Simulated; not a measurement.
# V2O5: one candidate structure, part 2 of 3

Aim: relax V2O5 from this start, structure reported for this formula (C2/m, No. 12), and see where it ends.

DFT PBE, scalar-relativistic, plane waves, PAW. The steps go on from the part before.

## Step 4: Full relaxation

input.yaml

```yaml
crystal:
  lattice:
    - [5.5616625393, -1.449212795, 0.0]
    - [5.5616625393, 1.449212795, 0.0]
    - [-0.3763894015, 0.0, 5.8906046258]
  atoms:
    - { symbol: V, position: [0.1436897339, 0.1436897339, 0.377122161] }
    - { symbol: V, position: [0.8563102661, 0.8563102661, 0.622877839] }
    - { symbol: O, position: [0.0, 0.0, 0.5] }
    - { symbol: O, position: [0.6193288004, 0.6193288004, 0.200926937] }
    - { symbol: O, position: [0.3806711996, 0.3806711996, 0.799073063] }
    - { symbol: O, position: [0.3091133599, 0.3091133599, 0.3819082949] }
    - { symbol: O, position: [0.6908866401, 0.6908866401, 0.6180917051] }
basis:
  ecutwfc: 420
kpoints:
  mp_grid: { grid: [10, 10, 6] }
hamiltonian:
  xc: pbe
scf:
  occupations: { method: gaussian, width: 0.02 }
output:
  forces: true
  stress: true
  eigenvalues: true
  write_density: true
  write_potential: true
  elf: true
  volumetric_format: npy
relax:
  adjacent_minimum: "off"
  f_tol: 0.01
  max_steps: 80
  cell: { stress_tol: 0.05 }
```

Launch:

```console
> dft run input.yaml --threads 1 --pin off --max-ram 2560MiB --backend cpu --events-out ev --progress --plain --runs-dir out
```

What it wrote:

```text
Warning: RAYON_NUM_THREADS=1 ignored (pool sized by the plan → 1); use --threads N
Engine: dft, x86_64-unknown-linux-gnu
Pseudopotentials: kind: paw
Pseudopotential: V, paw, valence charge 13, recommended cutoff 420 eV (normal), V.paw
Pseudopotential: O, paw, valence charge 6, recommended cutoff 420 eV (normal), O.paw
Functional definition: PBE
  parameter kappa = 0.804
  parameter beta = 0.06672455060314922
  exchange = pbe_x(kappa = kappa, mu = beta*pi^2/3)
  correlation = pbe_c(beta = beta)
Crystal: 7 atoms, lattice volume = 94.957 Å³
Basis set: ecut = 420 eV, 1843 PW (Γ), exchange–correlation on 80×80×80 points (8 copies of the dense FFT grid, shifted against one another)
Bands: 35, of which v1, the nominal top of the filled ones, is band 28 counted from 1 (27 counted from 0)
Symmetry: 4 space group operations
Space group: C2/m (ITA 12), of the structure as read, at distance tolerance 4.6e-5 Å
k-points: 172 of 600
Non-local potential: V, projectors of the file, l = 0: 3, l = 1: 2, l = 2: 3, l = 3: 1
Non-local potential: O, projectors of the file, l = 0: 2, l = 1: 2, l = 2: 1
PAW form: soft (Blöchl's): semilocal exchange-correlation on the pseudo side does not see the compensation charge
PAW one-centre angular grid: V, 590 points (default); XC on 64 Gauss nodes
PAW one-centre angular grid: O, 110 points (default); XC on 64 Gauss nodes
Initial density: superposition of atomic densities (neutral atoms: chi_scale 0, normalization atom), corrected by the library's trained network
Initial wavefunctions: pseudopotential atomic-orbital guess
Functional: x = pbe(κ = 0.804, μ = 0.2195149727645171), c = pbe(β = 0.06672455060314922)
SCF iter   1: F=—  HF=-8664.567382 eV  |F-HF|=—  |Δ(HF+E_count)|=         —  Δρ=8.75e-3  dr2=5.07e-2  ethr=1.77e-3  ⟨swp⟩=5.6  Hψ=23616  notcnv=0
preconditioner: auto → Resta (q_TF=auto, 2.498 Å⁻¹)  ε∞=8.2  [insulator: Δε(μ)=1.454 eV  Ē_g=8.994 eV  σ=0.020 eV  W_gap=1.00  n_scr=30 (ndim 8)  ℏωp=24.1 eV  f_vac=0.275  D(μ)=0.00/eV (n_scr^D=0)  ε∞_Penn≈8.2]
SCF iter   2: F=—  HF=-8664.564118 eV  |F-HF|=—  |Δ(HF+E_count)|=   3.26e-3  Δρ=6.04e-3  dr2=2.14e-2  ethr=9.05e-5  ⟨swp⟩=2.5  Hψ=11382  notcnv=0  defer=172
SCF iter   3: F=—  HF=-8664.562505 eV  |F-HF|=—  |Δ(HF+E_count)|=   1.61e-3  Δρ=3.53e-3  dr2=1.14e-2  ethr=3.83e-5  ⟨swp⟩=2.0  Hψ=9438  notcnv=0  defer=172
SCF iter   4: F=—  HF=-8664.562031 eV  |F-HF|=—  |Δ(HF+E_count)|=   4.74e-4  Δρ=2.42e-3  dr2=5.84e-3  ethr=2.03e-5  ⟨swp⟩=2.0  Hψ=9388  notcnv=0  defer=172
SCF iter   5: F=—  HF=-8664.561266 eV  |F-HF|=—  |Δ(HF+E_count)|=   7.65e-4  Δρ=5.28e-4  dr2=4.63e-4  ethr=1.04e-5  ⟨swp⟩=2.0  Hψ=8931  notcnv=0  defer=172
SCF iter   6: F=—  HF=-8664.561202 eV  |F-HF|=—  |Δ(HF+E_count)|=   6.45e-5  Δρ=2.56e-4  dr2=8.31e-5  ethr=8.27e-7  ⟨swp⟩=2.0  Hψ=7825  notcnv=0  defer=172
SCF iter   7: F=—  HF=-8664.561086 eV  |F-HF|=—  |Δ(HF+E_count)|=   1.16e-4  Δρ=2.10e-4  dr2=5.30e-5  ethr=1.48e-7  ⟨swp⟩=2.0  Hψ=8867  notcnv=0  defer=172
SCF iter   8: F=—  HF=-8664.561079 eV  |F-HF|=—  |Δ(HF+E_count)|=   6.35e-6  Δρ=6.14e-5  dr2=4.49e-6  ethr=9.46e-8  ⟨swp⟩=2.0  Hψ=7600  notcnv=0  defer=172
SCF iter   9: F=—  HF=-8664.561080 eV  |F-HF|=—  |Δ(HF+E_count)|=   1.17e-6  Δρ=1.51e-5  dr2=3.56e-7  ethr=8.01e-9  ⟨swp⟩=2.1  Hψ=7913  notcnv=0  defer=172
SCF iter  10: F=-8664.561081 eV  HF=-8664.561081 eV  |F-HF|=2.27e-8  |Δ(HF+E_count)|=   2.34e-7  Δρ=7.90e-6  dr2=8.23e-8  ethr=1.79e-10  ⟨swp⟩=12.2  Hψ=38677  notcnv=0
SCF 1 converged in 10 iterations: F = -8664.561081 eV  dr2 = 8.23e-8
relax step   1: F+E_penalty+E_count = -8664.56108055 eV  Δ(F+E_penalty+E_count) = +0.000e0 eV  max|allowed force component| = 1.823e-2 eV/Å  Δτ_max = 0.0000 Å  P = +0.037 GPa  Ω = 94.957 Å³  (10 SCF iters, dr2 threshold 1.00e-7 eV, accepted)
Crystal: 7 atoms, lattice volume = 95.428 Å³
Basis set: ecut = 420 eV, 1865 PW (Γ), exchange–correlation on 80×80×80 points (8 copies of the dense FFT grid, shifted against one another)
Initial density: handed on by an earlier stage of this run
Initial wavefunctions: those handed on with the density
iter 1 solved again at ethr=8.48e-7 eV; its pass at ethr=3.10e-3 eV (dr2=4.75e-4 eV) is discarded
SCF iter   1: F=—  HF=-8664.559762 eV  |F-HF|=—  |Δ(HF+E_count)|=         —  Δρ=7.78e-4  dr2=3.53e-4  ethr=8.48e-7  ⟨swp⟩=3.3  Hψ=34264  notcnv=0
preconditioner: auto → Resta (q_TF=auto, 2.496 Å⁻¹)  ε∞=8.2  [insulator: Δε(μ)=1.421 eV  Ē_g=8.972 eV  σ=0.020 eV  W_gap=1.00  n_scr=30 (ndim 8)  ℏωp=24.0 eV  f_vac=0.276  D(μ)=0.00/eV (n_scr^D=0)  ε∞_Penn≈8.2]
SCF iter   2: F=—  HF=-8664.559737 eV  |F-HF|=—  |Δ(HF+E_count)|=   2.48e-5  Δρ=4.39e-4  dr2=1.76e-4  ethr=6.31e-7  ⟨swp⟩=2.0  Hψ=8524  notcnv=0
SCF iter   3: F=—  HF=-8664.559728 eV  |F-HF|=—  |Δ(HF+E_count)|=   8.59e-6  Δρ=3.12e-4  dr2=8.40e-5  ethr=3.14e-7  ⟨swp⟩=2.0  Hψ=7974  notcnv=0
SCF iter   4: F=—  HF=-8664.559636 eV  |F-HF|=—  |Δ(HF+E_count)|=   9.26e-5  Δρ=2.88e-4  dr2=9.60e-5  ethr=1.50e-7  ⟨swp⟩=2.1  Hψ=9040  notcnv=0
SCF iter   5: F=—  HF=-8664.559625 eV  |F-HF|=—  |Δ(HF+E_count)|=   1.09e-5  Δρ=6.92e-5  dr2=6.85e-6  ethr=1.50e-7  ⟨swp⟩=2.0  Hψ=7121  notcnv=0
SCF iter   6: F=—  HF=-8664.559622 eV  |F-HF|=—  |Δ(HF+E_count)|=   2.57e-6  Δρ=3.47e-5  dr2=1.49e-6  ethr=1.22e-8  ⟨swp⟩=2.0  Hψ=8435  notcnv=0
SCF iter   7: F=—  HF=-8664.559622 eV  |F-HF|=—  |Δ(HF+E_count)|=   1.92e-8  Δρ=2.58e-5  dr2=6.29e-7  ethr=2.65e-9  ⟨swp⟩=2.0  Hψ=8767  notcnv=0
SCF iter   8: F=-8664.559622 eV  HF=-8664.559622 eV  |F-HF|=9.74e-9  |Δ(HF+E_count)|=   4.85e-8  Δρ=7.03e-6  dr2=4.59e-8  ethr=8.75e-11  ⟨swp⟩=6.8  Hψ=38269  notcnv=0
SCF 2 converged in 8 iterations: F = -8664.559622 eV  dr2 = 4.59e-8
relax step   2: F+E_penalty+E_count = -8664.55962231 eV  Δ(F+E_penalty+E_count) = +1.458e-3 eV  max|allowed force component| = 7.398e-3 eV/Å  Δτ_max = 0.0087 Å  P = +0.005 GPa  Ω = 95.428 Å³  energy of the carried Pulay correction = -1.899e-3 eV  (8 SCF iters, dr2 threshold 4.90e-8 eV, accepted)
Crystal: 7 atoms, lattice volume = 95.812 Å³
iter 1 solved again at ethr=5.63e-7 eV; its pass at ethr=3.10e-3 eV (dr2=3.16e-4 eV) is discarded
SCF iter   1: F=—  HF=-8664.558329 eV  |F-HF|=—  |Δ(HF+E_count)|=         —  Δρ=6.32e-4  dr2=2.30e-4  ethr=5.63e-7  ⟨swp⟩=3.1  Hψ=34449  notcnv=0
preconditioner: auto → Resta (q_TF=auto, 2.495 Å⁻¹)  ε∞=8.1  [insulator: Δε(μ)=1.422 eV  Ē_g=8.974 eV  σ=0.020 eV  W_gap=1.00  n_scr=30 (ndim 8)  ℏωp=24.0 eV  f_vac=0.279  D(μ)=0.00/eV (n_scr^D=0)  ε∞_Penn≈8.1]
SCF iter   2: F=—  HF=-8664.558315 eV  |F-HF|=—  |Δ(HF+E_count)|=   1.37e-5  Δρ=3.51e-4  dr2=1.16e-4  ethr=4.10e-7  ⟨swp⟩=2.0  Hψ=8158  notcnv=0
SCF iter   3: F=—  HF=-8664.558309 eV  |F-HF|=—  |Δ(HF+E_count)|=   6.31e-6  Δρ=2.40e-4  dr2=5.15e-5  ethr=2.08e-7  ⟨swp⟩=2.0  Hψ=7768  notcnv=0
SCF iter   4: F=—  HF=-8664.558232 eV  |F-HF|=—  |Δ(HF+E_count)|=   7.74e-5  Δρ=2.68e-4  dr2=8.06e-5  ethr=9.19e-8  ⟨swp⟩=2.0  Hψ=9172  notcnv=0
SCF iter   5: F=—  HF=-8664.558218 eV  |F-HF|=—  |Δ(HF+E_count)|=   1.37e-5  Δρ=6.13e-5  dr2=5.34e-6  ethr=9.19e-8  ⟨swp⟩=2.0  Hψ=7538  notcnv=0
SCF iter   6: F=—  HF=-8664.558221 eV  |F-HF|=—  |Δ(HF+E_count)|=   2.55e-6  Δρ=2.68e-5  dr2=9.11e-7  ethr=9.53e-9  ⟨swp⟩=2.0  Hψ=8456  notcnv=0
SCF iter   7: F=—  HF=-8664.558221 eV  |F-HF|=—  |Δ(HF+E_count)|=   4.92e-9  Δρ=2.30e-5  dr2=5.13e-7  ethr=1.63e-9  ⟨swp⟩=2.0  Hψ=8821  notcnv=0
SCF iter   8: F=—  HF=-8664.558221 eV  |F-HF|=—  |Δ(HF+E_count)|=   5.20e-8  Δρ=5.60e-6  dr2=2.78e-8  ethr=9.16e-10  ⟨swp⟩=2.1  Hψ=7775  notcnv=0
SCF iter   9: F=-8664.558221 eV  HF=-8664.558221 eV  |F-HF|=7.31e-10  |Δ(HF+E_count)|=   9.71e-9  Δρ=1.01e-6  dr2=1.11e-9  ethr=4.53e-11  ⟨swp⟩=7.5  Hψ=32095  notcnv=0
SCF 3 converged in 9 iterations: F = -8664.558221 eV  dr2 = 1.11e-9
relax step   3: F+E_penalty+E_count = -8664.55822051 eV  Δ(F+E_penalty+E_count) = +1.402e-3 eV  max|allowed force component| = 4.667e-3 eV/Å  Δτ_max = 0.0068 Å  P = -0.000 GPa  Ω = 95.812 Å³  energy of the carried Pulay correction = -3.440e-3 eV  (9 SCF iters, dr2 threshold 2.54e-8 eV, accepted)
[... from here on, the SCF cycles and remarks between the steps are left out ...]
relax step   4: F+E_penalty+E_count = -8664.56211138 eV  Δ(F+E_penalty+E_count) = -3.891e-3 eV  max|allowed force component| = 4.830e-3 eV/Å  Δτ_max = 0.0000 Å  P = +0.072 GPa  Ω = 95.812 Å³  stress off target by 1.73e-1 GPa  SCF on the basis re-selected at this cell (its energy is not comparable with the rows above)  (8 SCF iters)
relax step   5: F+E_penalty+E_count = -8664.55977050 eV  Δ(F+E_penalty+E_count) = +2.341e-3 eV  max|allowed force component| = 6.310e-3 eV/Å  Δτ_max = 0.0115 Å  P = +0.017 GPa  Ω = 96.472 Å³  energy of the carried Pulay correction = -2.713e-3 eV  (9 SCF iters, dr2 threshold 7.51e-8 eV, accepted)
relax step   6: F+E_penalty+E_count = -8664.56272158 eV  Δ(F+E_penalty+E_count) = -2.951e-3 eV  max|allowed force component| = 6.168e-3 eV/Å  Δτ_max = 0.0000 Å  P = +0.069 GPa  Ω = 96.472 Å³  stress off target by 1.34e-1 GPa  SCF on the basis re-selected at this cell (its energy is not comparable with the rows above)  (8 SCF iters)
relax step   7: F+E_penalty+E_count = -8664.56065867 eV  Δ(F+E_penalty+E_count) = +2.063e-3 eV  max|allowed force component| = 4.148e-3 eV/Å  Δτ_max = 0.0102 Å  P = +0.033 GPa  Ω = 97.036 Å³  energy of the carried Pulay correction = -2.338e-3 eV  (9 SCF iters, dr2 threshold 4.51e-8 eV, accepted)
relax step   8: F+E_penalty+E_count = -8664.55972494 eV  Δ(F+E_penalty+E_count) = +9.337e-4 eV  max|allowed force component| = 3.025e-3 eV/Å  Δτ_max = 0.0039 Å  P = -0.005 GPa  Ω = 97.264 Å³  energy of the carried Pulay correction = -3.295e-3 eV  (11 SCF iters, accepted)
relax step   9: F+E_penalty+E_count = -8664.56328940 eV  Δ(F+E_penalty+E_count) = -3.564e-3 eV  max|allowed force component| = 3.076e-3 eV/Å  Δτ_max = 0.0000 Å  P = +0.027 GPa  Ω = 97.264 Å³  stress off target by 8.01e-2 GPa  SCF on the basis re-selected at this cell (its energy is not comparable with the rows above)  (8 SCF iters)
relax step  10: F+E_penalty+E_count = -8664.56119818 eV  Δ(F+E_penalty+E_count) = +2.091e-3 eV  max|allowed force component| = 5.666e-3 eV/Å  Δτ_max = 0.0107 Å  P = +0.041 GPa  Ω = 97.813 Å³  energy of the carried Pulay correction = -2.264e-3 eV  (9 SCF iters, dr2 threshold 1.60e-8 eV, accepted)
relax step  11: F+E_penalty+E_count = -8664.56058324 eV  Δ(F+E_penalty+E_count) = +6.149e-4 eV  max|allowed force component| = 1.861e-3 eV/Å  Δτ_max = 0.0019 Å  P = -0.010 GPa  Ω = 97.961 Å³  energy of the carried Pulay correction = -2.891e-3 eV  (8 SCF iters, dr2 threshold 1.18e-8 eV, accepted)
relax step  12: F+E_penalty+E_count = -8664.56356673 eV  Δ(F+E_penalty+E_count) = -2.983e-3 eV  max|allowed force component| = 2.014e-3 eV/Å  Δτ_max = 0.0000 Å  P = +0.003 GPa  Ω = 97.961 Å³  stress off target by 5.05e-2 GPa  SCF on the basis re-selected at this cell (its energy is not comparable with the rows above)  (8 SCF iters)
relax step  13: F+E_penalty+E_count = -8664.56209195 eV  Δ(F+E_penalty+E_count) = +1.475e-3 eV  max|allowed force component| = 2.866e-3 eV/Å  Δτ_max = 0.0070 Å  P = +0.008 GPa  Ω = 98.344 Å³  energy of the carried Pulay correction = -1.566e-3 eV  (9 SCF iters, dr2 threshold 6.39e-9 eV, accepted)
iter 1 solved again at ethr=6.32e-8 eV; its pass at ethr=3.10e-3 eV (dr2=3.54e-5 eV) is discarded
SCF iter   1: F=—  HF=-8664.563705 eV  |F-HF|=—  |Δ(HF+E_count)|=         —  Δρ=8.32e-5  dr2=4.27e-7  ethr=6.32e-8  ⟨swp⟩=4.0  Hψ=41573  notcnv=0
preconditioner: auto → Resta (q_TF=auto, 2.484 Å⁻¹)  ε∞=8.0  [insulator: Δε(μ)=1.425 eV  Ē_g=8.974 eV  σ=0.020 eV  W_gap=1.00  n_scr=30 (ndim 8)  ℏωp=23.7 eV  f_vac=0.294  D(μ)=0.00/eV (n_scr^D=0)  ε∞_Penn≈8.0]
SCF iter   2: F=—  HF=-8664.563655 eV  |F-HF|=—  |Δ(HF+E_count)|=   5.01e-5  Δρ=4.60e-5  dr2=5.63e-7  ethr=7.62e-10  ⟨swp⟩=2.9  Hψ=11649  notcnv=0
SCF iter   3: F=—  HF=-8664.563697 eV  |F-HF|=—  |Δ(HF+E_count)|=   4.25e-5  Δρ=3.09e-5  dr2=2.88e-7  ethr=7.62e-10  ⟨swp⟩=2.0  Hψ=8576  notcnv=0
SCF iter   4: F=—  HF=-8664.563724 eV  |F-HF|=—  |Δ(HF+E_count)|=   2.66e-5  Δρ=5.09e-6  dr2=1.04e-8  ethr=5.15e-10  ⟨swp⟩=2.0  Hψ=8775  notcnv=0
SCF iter   5: F=—  HF=-8664.563724 eV  |F-HF|=—  |Δ(HF+E_count)|=   4.55e-7  Δρ=1.92e-6  dr2=1.23e-9  ethr=1.85e-11  ⟨swp⟩=2.0  Hψ=8487  notcnv=0
SCF iter   6: F=—  HF=-8664.563724 eV  |F-HF|=—  |Δ(HF+E_count)|=   5.56e-8  Δρ=6.65e-7  dr2=1.99e-10  ethr=2.20e-12  ⟨swp⟩=2.1  Hψ=9149  notcnv=0
SCF iter   7: F=-8664.563724 eV  HF=-8664.563724 eV  |F-HF|=1.66e-10  |Δ(HF+E_count)|=   1.68e-9  Δρ=2.60e-7  dr2=4.17e-11  ethr=1.00e-12  ⟨swp⟩=6.5  Hψ=27868  notcnv=0
SCF 14 converged in 7 iterations: F = -8664.563724 eV  dr2 = 4.17e-11
relax step  14: F+E_penalty+E_count = -8664.56372438 eV  Δ(F+E_penalty+E_count) = -1.632e-3 eV  max|allowed force component| = 2.720e-3 eV/Å  Δτ_max = 0.0000 Å  P = +0.014 GPa  Ω = 98.344 Å³  stress off target by 4.39e-2 GPa  SCF on the basis re-selected at this cell (its energy is not comparable with the rows above)  (7 SCF iters)
basis re-selected at this cell: Δ(F+E_penalty+E_count) = -1.632e-3 eV, ΔP = +0.006 GPa vs the last step (what re-selecting the basis moved, of the pressure what is left beyond the Pulay correction that the steps carried, after the strain that the cell walked since its last selection, with what the two solves' SCF thresholds leave and, on support functions, any second-order correction that the steps lacked; it is no measure of the basis error at this ecutwfc). This SCF's stress stands 4.39e-2 GPa from its target on what of the cell is left free (relax.cell.stress_tol is 5.00e-2 GPa) and its largest allowed force component is 2.72e-3 eV/Å (relax.f_tol is 1.00e-2 eV/Å): within both
SCF converged after 7 iterations
Free energy (F): -8664.563724 eV
Harris-Foulkes:  -8664.563724 eV  (|F-HF|=1.66e-10)
Internal energy: -8664.563724 eV  (E = F + TS)
E sigma→0 (E₀):  -8664.563724 eV
Fermi energy:    4.127827 eV
--- Per-component energies (eV) ---
  E_band       = -783.652695
  E_kinetic    = 1541.095814
  E_local      = -7279.462598  (includes V_loc(G=0)·N_el)
  E_nonlocal   = 134.017055
  E_hartree    = 3088.548774
  E_xc         = -628.077063
  E_vxc        = -798.968491  (∫ρ·V_xc dr)
  E_paw        = -3005.067358  (= ΣΔE_a)
  E_vpaw       = -557.444606  (= ΣTr[D̂ρ^β])
  E_aug_tail   = 0.012496  (compensation charges beyond the density's cutoff)
  E_ewald      = -2515.630845
  E_smearing   = -0.000000  (= −TS)
  E_closure    = 0.000000  (closes the sum)
  Σ components = -8664.563724   (vs F -8664.563724, Δ=0.00e0)
--- Forces (eV/Å), atoms counted from 1 ---
  atom   1  V     -0.00029128    -0.00000000    -0.00272037
  atom   2  V      0.00029128     0.00000000     0.00272037
  atom   3  O     -0.00000000     0.00000000     0.00000000
  atom   4  O      0.00025883    -0.00000000     0.00145678
  atom   5  O     -0.00025883     0.00000000    -0.00145678
  atom   6  O      0.00111869    -0.00000000    -0.00074408
  atom   7  O     -0.00111869     0.00000000     0.00074408
  max |Σ_I F_I| component: 0.00e0 eV/Å
--- Stress (GPa, compression-positive) ---
        0.005263       0.000000       0.003516
        0.000000      -0.008106      -0.000000
        0.003516      -0.000000       0.043557
  P = ⅓ Tr σ = 0.0136 GPa (0.136 kbar)
--- Band table (eV; the first three rows and the last of 172) ---
  k-point 0: bands = ["-61.4072", "-61.3926", "-35.2748", "-35.2188", "-35.2062", "-35.1712", "-35.1503", "-35.1157", "-14.7675", "-13.9426", "-13.4182", "-12.9225", "-12.8339", "-1.7471", "-1.3672", "-1.0969", "-1.0489", "-0.8863", "-0.2500", "-0.0113", "0.5159", "1.4067", "1.5818", "1.9635", "2.1731", "2.4703", "3.1788", "3.4120", "4.9248", "5.4949", "5.5901", "5.9819", "6.3280", "6.8799", "8.5571"]
  k-point 1: bands = ["-61.4072", "-61.3926", "-35.2748", "-35.2188", "-35.2062", "-35.1712", "-35.1503", "-35.1157", "-14.7638", "-13.9466", "-13.4166", "-12.9226", "-12.8367", "-1.7509", "-1.3339", "-1.0980", "-1.0556", "-0.8863", "-0.2435", "-0.0243", "0.5560", "1.4079", "1.5824", "1.9366", "2.1371", "2.4539", "3.1567", "3.4128", "4.9248", "5.4971", "5.5863", "5.9818", "6.3435", "6.8766", "8.5843"]
  k-point 2: bands = ["-61.4072", "-61.3926", "-35.2748", "-35.2189", "-35.2062", "-35.1712", "-35.1503", "-35.1157", "-14.7562", "-13.9546", "-13.4134", "-12.9229", "-12.8424", "-1.7579", "-1.2609", "-1.1000", "-1.0746", "-0.8862", "-0.2242", "-0.0506", "0.6314", "1.4101", "1.5835", "1.8874", "2.0539", "2.4240", "3.1175", "3.4146", "4.9246", "5.4981", "5.5817", "5.9817", "6.3724", "6.8699", "8.6330"]
  k-point 171: bands = ["-61.4066", "-61.3932", "-35.2729", "-35.2350", "-35.1777", "-35.1728", "-35.1487", "-35.1303", "-14.5182", "-14.0477", "-13.3061", "-13.2740", "-12.8211", "-1.5515", "-1.2313", "-1.0898", "-1.0525", "-0.8866", "-0.5572", "0.4614", "0.6969", "1.3612", "1.4885", "1.8049", "2.0089", "2.6628", "3.0679", "3.1980", "5.0749", "5.2862", "5.6379", "5.7350", "6.3376", "7.0182", "7.9337"]
--- Relaxed structure (9 steps of the walk, 9 accepted, 5 SCFs on fresh bases) ---
  F+E_penalty+E_count = -8664.56372438 eV   max|allowed force component| = 2.720e-3 eV/Å   (the final SCF, on the basis selected at the relaxed cell)
  cell:  # Å, volume = 98.3439 Å³
    - [5.553618062467482, -1.4497465989039582, 0.021330391581763725]
    - [5.553618062467482, 1.4497465989039582, 0.021330391581763745]
    - [-0.3532530176880058, 4.781451019670779e-17, 6.105942036104795]
  atoms:
    - { symbol: V, position: [0.14436970406217642, 0.14436970406217642, 0.38094516018243585] }
    - { symbol: V, position: [0.8556302959378236, 0.8556302959378235, 0.6190548398175644] }
    - { symbol: O, position: [-3.469446951953614e-18, -3.469446951953614e-18, 0.5] }
    - { symbol: O, position: [0.6208908201997283, 0.6208908201997283, 0.21094854355773018] }
    - { symbol: O, position: [0.37910917980027214, 0.3791091798002721, 0.78905145644227] }
    - { symbol: O, position: [0.30987675697732453, 0.3098767569773245, 0.38656993256366223] }
    - { symbol: O, position: [0.6901232430226756, 0.6901232430226756, 0.613430067436338] }
```

It took 9.3 min on 1 thread of Intel Xeon Platinum 8488C (Sapphire Rapids), shared host; peak memory 0.74 GiB.

Step by step:

| step | energy from step 1 (eV/cell) | largest force component (eV/Å) | pressure (GPa) | volume (Å³) |
| --- | --- | --- | --- | --- |
| 1 | 0.0000 | 0.0182 | 0.04 | 94.96 |
| 2 | 0.0015 | 0.0074 | 0.01 | 95.43 |
| 3 | 0.0029 | 0.0047 | 0.00 | 95.81 |
| 4 | -0.0010 | 0.0048 | 0.07 | 95.81 |
| 5 | 0.0013 | 0.0063 | 0.02 | 96.47 |
| 6 | -0.0016 | 0.0062 | 0.07 | 96.47 |
| 7 | 0.0004 | 0.0041 | 0.03 | 97.04 |
| 8 | 0.0014 | 0.0030 | 0.00 | 97.26 |
| 9 | -0.0022 | 0.0031 | 0.03 | 97.26 |
| 10 | -0.0001 | 0.0057 | 0.04 | 97.81 |
| 11 | 0.0005 | 0.0019 | -0.01 | 97.96 |
| 12 | -0.0025 | 0.0020 | 0.00 | 97.96 |
| 13 | -0.0010 | 0.0029 | 0.01 | 98.34 |
| 14 | -0.0026 | 0.0027 | 0.01 | 98.34 |

Step 1 is the start. Steps 4, 6, 9, 12, 14 each repeat the geometry before them on a plane-wave basis chosen anew, so the energy can jump there without any move. The walk judges its steps with a correction for the finite basis (Pulay term) that this column leaves out, so accepted steps can climb here and lower ones be refused.

Lengths and angles in the start's conventional setting:

|  | before | after | change |
| --- | --- | --- | --- |
| a (Å) | 11.123 | 11.107 | -0.1 % |
| b (Å) | 2.898 | 2.899 | 0.0 % |
| c (Å) | 5.903 | 6.116 | +3.6 % |
| β (°) | 93.66 | 93.09 | -0.6 % |
| volume (Å³/atom) | 13.57 | 14.05 | +3.6 % |
| shortest distance (Å) | 1.794 | 1.795 | 0.0 % |
| space group (0.01 Å) | C2/m | C2/m | same |

Forces and stress were held to the start's 4 operations: a distortion of lower symmetry was not tested.

Axes a, b and c in the maps are those of this run's conventional cell (a, b, c = 11.107, 2.899, 6.116 Å).

Density in a lattice plane of the grid's cell (edges 11.11 and 6.12 Å, at 0.000 of the third edge), which holds V and O.

Ten even steps from '0' (0.00 e/Å³) to '9' (10.75 e/Å³):
```
000000000000000000000000
000000001520000000000000
000000002520000000000000
000000000000000034118910
210000000000000045119911
730110001000000010001103
211991154000000000000001
001981143000000000000000
000000000000002520000000
000000000000002510000000
000000000000000000000000
000000000000000000000000
```
Columns run along the first of these edges and rows up along the second, over one cell in 24 and 12 even steps from the bottom left corner. Atoms in the plane (fractional): V at (0.14, 0.38), V at (0.86, 0.62), O at (0.00, 0.50), O at (0.62, 0.21), O at (0.38, 0.79), O at (0.31, 0.39), O at (0.69, 0.61).

ELF in the same plane.

Values, 6 rows by 12 columns:
```
0.01 0.00 0.00 0.06 0.83 0.81 0.24 0.01 0.29 0.10 0.04 0.05
0.63 0.12 0.04 0.03 0.59 0.64 0.01 0.20 0.81 0.75 0.77 0.47
0.23 0.35 0.35 0.41 0.77 0.07 0.02 0.07 0.77 0.41 0.35 0.35
0.63 0.47 0.77 0.75 0.81 0.20 0.01 0.64 0.59 0.03 0.04 0.12
0.01 0.05 0.04 0.10 0.29 0.01 0.24 0.81 0.83 0.06 0.00 0.00
0.00 0.00 0.01 0.00 0.18 0.30 0.00 0.30 0.18 0.00 0.01 0.00
```
Columns run along the first of these edges and rows up along the second, over one cell in 12 and 6 even steps from the bottom left corner. Atoms in the plane (fractional): V at (0.14, 0.38), V at (0.86, 0.62), O at (0.00, 0.50), O at (0.62, 0.21), O at (0.38, 0.79), O at (0.31, 0.39), O at (0.69, 0.61).

Both are smooth fields of the valence electrons: close to the nuclei they are not physical.

The highest ELF values outside the cores: 0.86 beside O, off the lines to its neighbours, 0.6 Å from O; 0.85 in the shell around O, 0.6 Å from O.

[end of part 2 of 3]
